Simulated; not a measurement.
# C₂H₆BO₂ radical: trial inputs and their diagnosis

3 inputs were typed for C₂H₆BO₂ radical. Each is run as it stands; the log then has to tell whether the result can be used.

Computed with an electronic-structure code, Gaussian basis. Level: the settings change from run to run.

**1. The geometry**

An earlier PBE0-D4 in a triple-zeta def2 set relaxation fixed the geometry.

11 atoms, charge 0, spin multiplicity 2.

Atoms are counted from 1 here; the program's logs count them from 0.

Bond lengths: C1–O2 1.413 Å, C1–H6 1.092 Å, C1–H7 1.093 Å, C1–H8 1.092 Å, O2–B3 1.341 Å, B3–O4 1.341 Å, O4–C5 1.413 Å, C5–H9 1.092 Å, C5–H10 1.093 Å, C5–H11 1.092 Å. Angles: O2–C1–H6 108.9°, O2–C1–H7 111.5°, O2–C1–H8 108.9°, H6–C1–H7 109.3°, H6–C1–H8 108.9°, H7–C1–H8 109.3°, C1–O2–B3 122.4°, O2–B3–O4 121.0°, B3–O4–C5 122.4°, O4–C5–H9 108.9°, O4–C5–H10 111.5°, O4–C5–H11 108.9°, H9–C5–H10 109.3°, H9–C5–H11 108.9°, H10–C5–H11 109.3°.

**2. Input 1**

The input, in.yaml:

```yaml
crystal:
  periodic: [false, false, false]
  atoms:
    - {symbol: C, position_ang: [-1.144814, 3.996091, -1.847057]}
    - {symbol: O, position_ang: [-1.353164, 1.345535, -1.606709]}
    - {symbol: B, position_ang: [0.047865, 0.015389, 0.033444]}
    - {symbol: O, position_ang: [-0.197216, -2.500096, 0.219231]}
    - {symbol: C, position_ang: [1.248284, -3.957097, 1.926370]}
    - {symbol: H, position_ang: [-0.644430, 4.451834, -3.795943]}
    - {symbol: H, position_ang: [0.291906, 4.760192, -0.575588]}
    - {symbol: H, position_ang: [-2.969616, 4.853530, -1.408986]}
    - {symbol: H, position_ang: [2.345504, -5.342051, 0.861118]}
    - {symbol: H, position_ang: [2.529855, -2.774843, 3.032944]}
    - {symbol: H, position_ang: [-0.030400, -4.956387, 3.200292]}
basis:
  gaussian: {orbitals: x2c-TZVPPall, point_charges: [{charge: 0.50, position_ang: [6.192, 0.516, 0.289]}]}
magnetization: {spin_polarized: true, initial_magnetization: 1}
hamiltonian: {xc: {name: wB97M-V}}
scf: {lower_state_search: light}
output: {forces: true}
```

The run is started by

```bash
> dft run in.yaml --threads 4 --pin off --events-out ev --progress --plain --max-ram 10444MiB
```

Standard output:

```text
Functional definition: wB97M-V
  name "wB97M-V"
  cite "Mardirossian & Head-Gordon, J. Chem. Phys. 144, 214110 (2016) doi:10.1063/1.4952647"
  cite "Becke, J. Chem. Phys. 107, 8554 (1997) doi:10.1063/1.475007"
  cite "Vydrov & Van Voorhis, J. Chem. Phys. 133, 244103 (2010) doi:10.1063/1.3521275"
  # Of w^i u^j: cxij and so on, Table III.
  parameter omega = 0.3/bohr
  parameter cx = 0.15
  parameter cx01 = 1.007
  parameter cx10 = 0.259
  parameter css00 = 0.443
  parameter css04 = -1.437
  parameter css10 = -4.535
  parameter css20 = -3.390
  parameter css43 = 4.278
  parameter cos00 = 1.000
  parameter cos10 = 1.358
  parameter cos20 = 2.924
  parameter cos21 = -8.812
  parameter cos60 = -1.390
  parameter cos61 = 9.142
  parameter b = 6.0
  parameter c = 0.01
  gx(w, u) = 1 - cx + cx01*u + cx10*w
  gss(w, u) = css00 + css04*u^4 + css10*w + css20*w^2 + css43*w^4*u^3
  gos(w, u) = cos00 + cos10*w + (cos20 + cos21*u)*w^2 + (cos60 + cos61*u)*w^6
  exchange = spin_sum(e_x_unif_sr(omega)*gx(b97_w, b97_u_x)) + cx*exact_x_sr(omega) + exact_x_lr(omega)
  correlation = spin_sum(e_c_pw_mod_same_spin*gss(b97_w, b97_u_same))
      + integral(e_c_pw_mod_opposite_spin*gos(b97_w_opposite, b97_u_opposite)) + vv10(b, c)
1186 factors; their error is unknown
304 factors; integrals over basis functions are off by at most 4.1e-5 eV
mean field evaluation 1: about -6857.1849 eV, gradient 8.3e1 eV
mean field evaluation 2: about -6291.3293 eV, gradient 2.2e2 eV
mean field evaluation 4: about -6592.3469 eV, gradient 1.3e2 eV
mean field evaluation 8: about -6902.4369 eV, gradient 3.5e0 eV
mean field evaluation 16: about -6906.0707 eV, gradient 1.7e-2 eV
mean field evaluation 32: about -6906.2246 eV, gradient 8.9e-1 eV
Error: SIGTERM received: run cancelled behind 40 evaluations of the mean field
```

Run time: 91 s. Hardware: 4 threads of Arm Neoverse V2, shared host.

**Diagnosis.** Time ran out. The coordinates are in bohr but typed as ångström. The shortest distance is 2.06 Å (C1–H6), against 1.09 Å in the relaxed molecule. 

**3. Input 2**

The input, in.yaml:

```yaml
crystal:
  periodic: [true, true, true]
  atoms:
    - {symbol: C, position_ang: [-0.605809, 2.114640, -0.977420]}
    - {symbol: O, position_ang: [-0.716063, 0.712026, -0.850233]}
    - {symbol: B, position_ang: [0.025329, 0.008143, 0.017698]}
    - {symbol: O, position_ang: [-0.104362, -1.322993, 0.116012]}
    - {symbol: C, position_ang: [0.660563, -2.094005, 1.019391]}
    - {symbol: H, position_ang: [-0.341017, 2.355808, -2.008726]}
    - {symbol: H, position_ang: [0.154470, 2.518984, -0.304588]}
    - {symbol: H, position_ang: [-1.571452, 2.568376, -0.745603]}
    - {symbol: H, position_ang: [1.241187, -2.826891, 0.455684]}
    - {symbol: H, position_ang: [1.338741, -1.468383, 1.604964]}
    - {symbol: H, position_ang: [-0.016087, -2.622806, 1.693521]}
basis:
  gaussian: {orbitals: def2-TZVPP}
magnetization: {spin_polarized: true, initial_magnetization: 1}
hamiltonian: {xc: {name: CAM-B3LYP}, dispersion: d3bjatm}
output: {forces: true}
```

Launched as before.

Standard output:

```text
Error: YAML parse error: error: line 2 column 3: crystal: missing field `lattice` (a structure is typed as `lattice` and `atoms`, a molecule's as `atoms` in Å alone, or read from a run's directory, `checkpoint`)
 --> <input>:2:3
  |
1 | crystal:
2 |   periodic: [true, true, true]
  |   ^ crystal: missing field `lattice` (a structure is typed as `lattice` and `atoms`, a molecule's as `atoms` in Å alone, or read from a run's directory, `checkpoint`)
3 |   atoms:
4 |     - {symbol: C, position_ang: [-0.605809, 2.114640, -0.977420]}
  |
```

It took 0.05 s on 4 threads of Arm Neoverse V2, shared host.

**Diagnosis.** The program refused the input. The molecule is marked periodic without a cell. Cure: set periodic to false, or give a lattice.

**4. Input 3**

The input, in.yaml:

```yaml
crystal:
  periodic: [false, false, false]
  atoms:
    - {symbol: C, position_ang: [-0.605809, 2.114640, -0.977420]}
    - {symbol: O, position_ang: [-0.716063, 0.712026, -0.850233]}
    - {symbol: B, position_ang: [0.025329, 0.008143, 0.017698]}
    - {symbol: O, position_ang: [-0.104362, -1.322993, 0.116012]}
    - {symbol: C, position_ang: [0.660563, -2.094005, 1.019391]}
    - {symbol: H, position_ang: [-0.341017, 2.355808, -2.008726]}
    - {symbol: H, position_ang: [0.154470, 2.518984, -0.304588]}
    - {symbol: H, position_ang: [-1.571452, 2.568376, -0.745603]}
    - {symbol: H, position_ang: [1.241187, -2.826891, 0.455684]}
    - {symbol: H, position_ang: [1.338741, -1.468383, 1.604964]}
    - {symbol: H, position_ang: [-0.016087, -2.622806, 1.693521]}
basis:
  gaussian: {orbitals: def2-mTZVPP}
magnetization: {spin_polarized: true, initial_magnetization: 2}
hamiltonian: {xc: {name: wB97M-V}}
```

Same command.

Standard output:

```text
Error: a molecule whose nuclei and cores have a total charge of 39 cannot have a net charge of 0 together with 2 unpaired electrons
```

It took 0.05 s on 4 threads of Arm Neoverse V2, shared host.

What is wrong: Refused before any calculation. The number of unpaired electrons doesn't fit the electron count. 

**5. How the tries ended**

```tsv
input	level	ended	cause	time
1	wB97M-V/x2c-TZVPPall	timeout	the coordinates are in bohr but typed as ångström	91 s
2	CAM-B3LYP/def2-TZVPP	refused	the molecule is marked periodic without a cell	0.05 s
3	wB97M-V/def2-mTZVPP	refused	the number of unpaired electrons doesn't fit the electron count	0.05 s
```

1 timeout, 2 refused. A refusal costs next to no computing time.
